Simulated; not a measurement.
# VH2O (sextet): trial inputs and their diagnosis at distance V1–O2 = 1.768 Å

3 inputs are run for VH2O (sextet) as typed; the log has to tell whether the result can be used and what must change.

Program: an electronic-structure code, Gaussian basis. Level of theory: the settings change from run to run. These are calculated values, not measurements.

30 further runs of the same task are left out: 11 for a known fault of the program, 15 that didn't finish, 4 set aside as unsound or not needed.

## Step 1: The geometry

The geometry derives from a PBE0/def2-TZVP stationary point (not a proven minimum). One bond is set to the value named and the two fragments are kept rigid.

4 atoms, charge 0, spin multiplicity 6.

Atoms are counted from 1 here; the program's logs count them from 0.

Bond lengths: V1–O2 1.768 Å, O2–H3 0.962 Å, O2–H4 0.962 Å. Angles: V1–O2–H3 125.8°, V1–O2–H4 125.8°, H3–O2–H4 108.4°.

Coordinates:

```xyz
4
charge 0, multiplicity 6
V     0.00000    0.00000    0.47834
O     0.00000    0.00000   -1.28966
H     0.00000    0.78025   -1.85216
H     0.00000   -0.78025   -1.85216
```

## Step 2: Attempt 1

Contents of in.yaml:

```yaml
crystal:
  periodic: [false, false, false]
  atoms:
    - {symbol: V, position_ang: [0.000000, 0.000000, 0.478342]}
    - {symbol: O, position_ang: [0.000000, 0.000000, -1.289658]}
    - {symbol: H, position_ang: [0.000000, 0.780254, -1.852159]}
    - {symbol: H, position_ang: [0.000000, -0.780254, -1.852159]}
basis:
  gaussian: {orbitals: def2-SVP, fitting: {mean_field: def2-universal-jkfit}}
magnetization: {spin_polarized: false, initial_magnetization: 5}
correlation: {method: ccsdtqp, electrons: valence}
scf: {lower_state_search: full}
```

Command:

```
$ dft run in.yaml --threads 1 --pin off --events-out ev --progress --plain --max-ram 2393MiB
```

Output:

```text
Error: YAML parse error: error: line 11 column 23: unknown variant `ccsdtqp`, expected one of mp2, rpa, ccsd, ccsd_t, bccd, bccd_t, ccsdt, ccsdt_q, ccsdt_q_b, ccsdtq, fci, sc_nevpt2, fic_nevpt4_sd, fic_mrcisd_q, fic_mrcisd_q_relaxed
  --> <input>:11:23
   |
 9 |   gaussian: {orbitals: def2-SVP, fitting: {mean_field: def2-universal-jkfit}}
10 | magnetization: {spin_polarized: false, initial_magnetization: 5}
11 | correlation: {method: ccsdtqp, electrons: valence}
   |                       ^ unknown variant `ccsdtqp`, expected one of mp2, rpa, ccsd, ccsd_t, bccd, bccd_t, ccsdt, ccsdt_q, ccsdt_q_b, ccsdtq, fci, sc_nevpt2, fic_nevpt4_sd, fic_mrcisd_q, fic_mrcisd_q_relaxed
12 | scf: {lower_state_search: full}
   |
```

Wall time 0.03 s (1 thread of Arm Neoverse V2, shared host).

Diagnosis: The run was refused. The method's name isn't one that the program knows. Fix: name one from the list in the message.

## Step 3: Attempt 2

Contents of in.yaml:

```yaml
crystal:
  periodic: [false, false, false]
  atoms:
    - {symbol: V, position_ang: [0.000000, 0.050000, -1.289658]}
    - {symbol: O, position_ang: [0.000000, 0.000000, -1.289658]}
    - {symbol: H, position_ang: [0.000000, 0.780254, -1.852159]}
    - {symbol: H, position_ang: [0.000000, -0.780254, -1.852159]}
basis:
  gaussian: {orbitals: def2-SVP}
magnetization: {spin_polarized: true, initial_magnetization: 5}
correlation: {method: mp2, electrons: valence}
scf: {lower_state_search: light}
output: {forces: true}
```

Same command.

Output (excerpt; [...] marks lines left out):

```text
Functional definition: HF
  name "HF"
  cite "Fock, Z. Phys. 61, 126 (1930) doi:10.1007/BF01340294"
  parent pbe
[...]
582 factors; integrals over basis functions are off by at most 7.3e-4 eV
[...]
a density is far from that of the atoms, so the factors are made again for it
696 factors; integrals over basis functions are off by at most 1.3e-4 eV
[...]
mean field 9530.87728283 eV, 350.2532798834 hartree, gradient 1.4e-6 eV, S^2 8.750717; 7 other end points of the search recorded, 0 dependent functions left out
6 core orbitals not correlated: weight in the atoms' cores, before any rotation towards them, 0.205 or more for the frozen orbitals, at most 0.051 for the correlated occupied ones
reference 9530.87728283 eV, 350.2532798834 hartree; 13, 8 occupied and 36, 41 virtual orbitals, 696 factors
second order -4.58782190 eV of doubles, -0.00000000 eV of singles
[...]
Total energy: 9526.28946093 eV, 350.0846805382 hartree
Atom 0 at     0.000000     0.050000    -1.289658 Å, force     0.000000 969033.490211  -114.372841 eV/Å
Atom 1 at     0.000000     0.000000    -1.289658 Å, force    -0.000000 -969009.431004    82.062364 eV/Å
Atom 2 at     0.000000     0.780254    -1.852159 Å, force     0.000000   -26.859238    28.492229 eV/Å
Atom 3 at     0.000000    -0.780254    -1.852159 Å, force    -0.000000     2.800031     3.818248 eV/Å
Dipole moment:    -0.000000     0.088973    -0.127895 e Å
```

Run time: 3.8 s. Hardware: 1 thread of Arm Neoverse V2, shared host.

**Diagnosis.** The run converged, which proves nothing about the input. One atom lies on top of another. The shortest distance is 0.05 Å, against 0.96 Å in the geometry of step 1. Its energy belongs to another geometry. Fix: restore its position.

## Step 4: Attempt 3

Contents of in.yaml:

```yaml
crystal:
  periodic: [false, false, false]
  atoms:
    - {symbol: V, position_ang: [0.000000, 0.000000, 0.478342]}
    - {symbol: O, position_ang: [0.000000, 0.000000, -1.289658]}
    - {symbol: H, position_ang: [0.000000, 0.780254, -1.852159]}
    - {symbol: H, position_ang: [0.000000, -0.780254, -1.852159]}
basis:
  gaussian: {orbitals: def2-SVP}
magnetization: {spin_polarized: false, initial_magnetization: 5}
correlation: {method: fic_mrcisd_q, electrons: outside_noble_gas, active_space: {window: {electrons: 7, orbitals: 7}, places: [1, 2]}}
accuracy: high
scf: {lower_state_search: off}
```

The command is unchanged.

Output:

```text
Error: invalid value for `correlation.active_space`: name one of window, places and ras
```

Wall time 0.03 s (1 thread of Arm Neoverse V2, shared host).

Diagnosis: The run was refused. The active space is defined twice. To mend it, keep one definition.

## Step 5: Summary

| attempt | level | ended | cause | time |
| --- | --- | --- | --- | --- |
| 1 | 'ccsdtqp'/def2-SVP | refused | the method's name isn't one that the program knows | 0.03 s |
| 2 | MP2 on UHF/def2-SVP | converged | one atom lies on top of another | 3.8 s |
| 3 | MRCISD+Q(7,7)/def2-SVP | refused | the active space is defined twice | 0.03 s |

2 refused, 1 converged. The input that converges on a wrong geometry or spin is the dangerous one: no error points at it, so geometry and ⟨S²⟩ have to be checked.
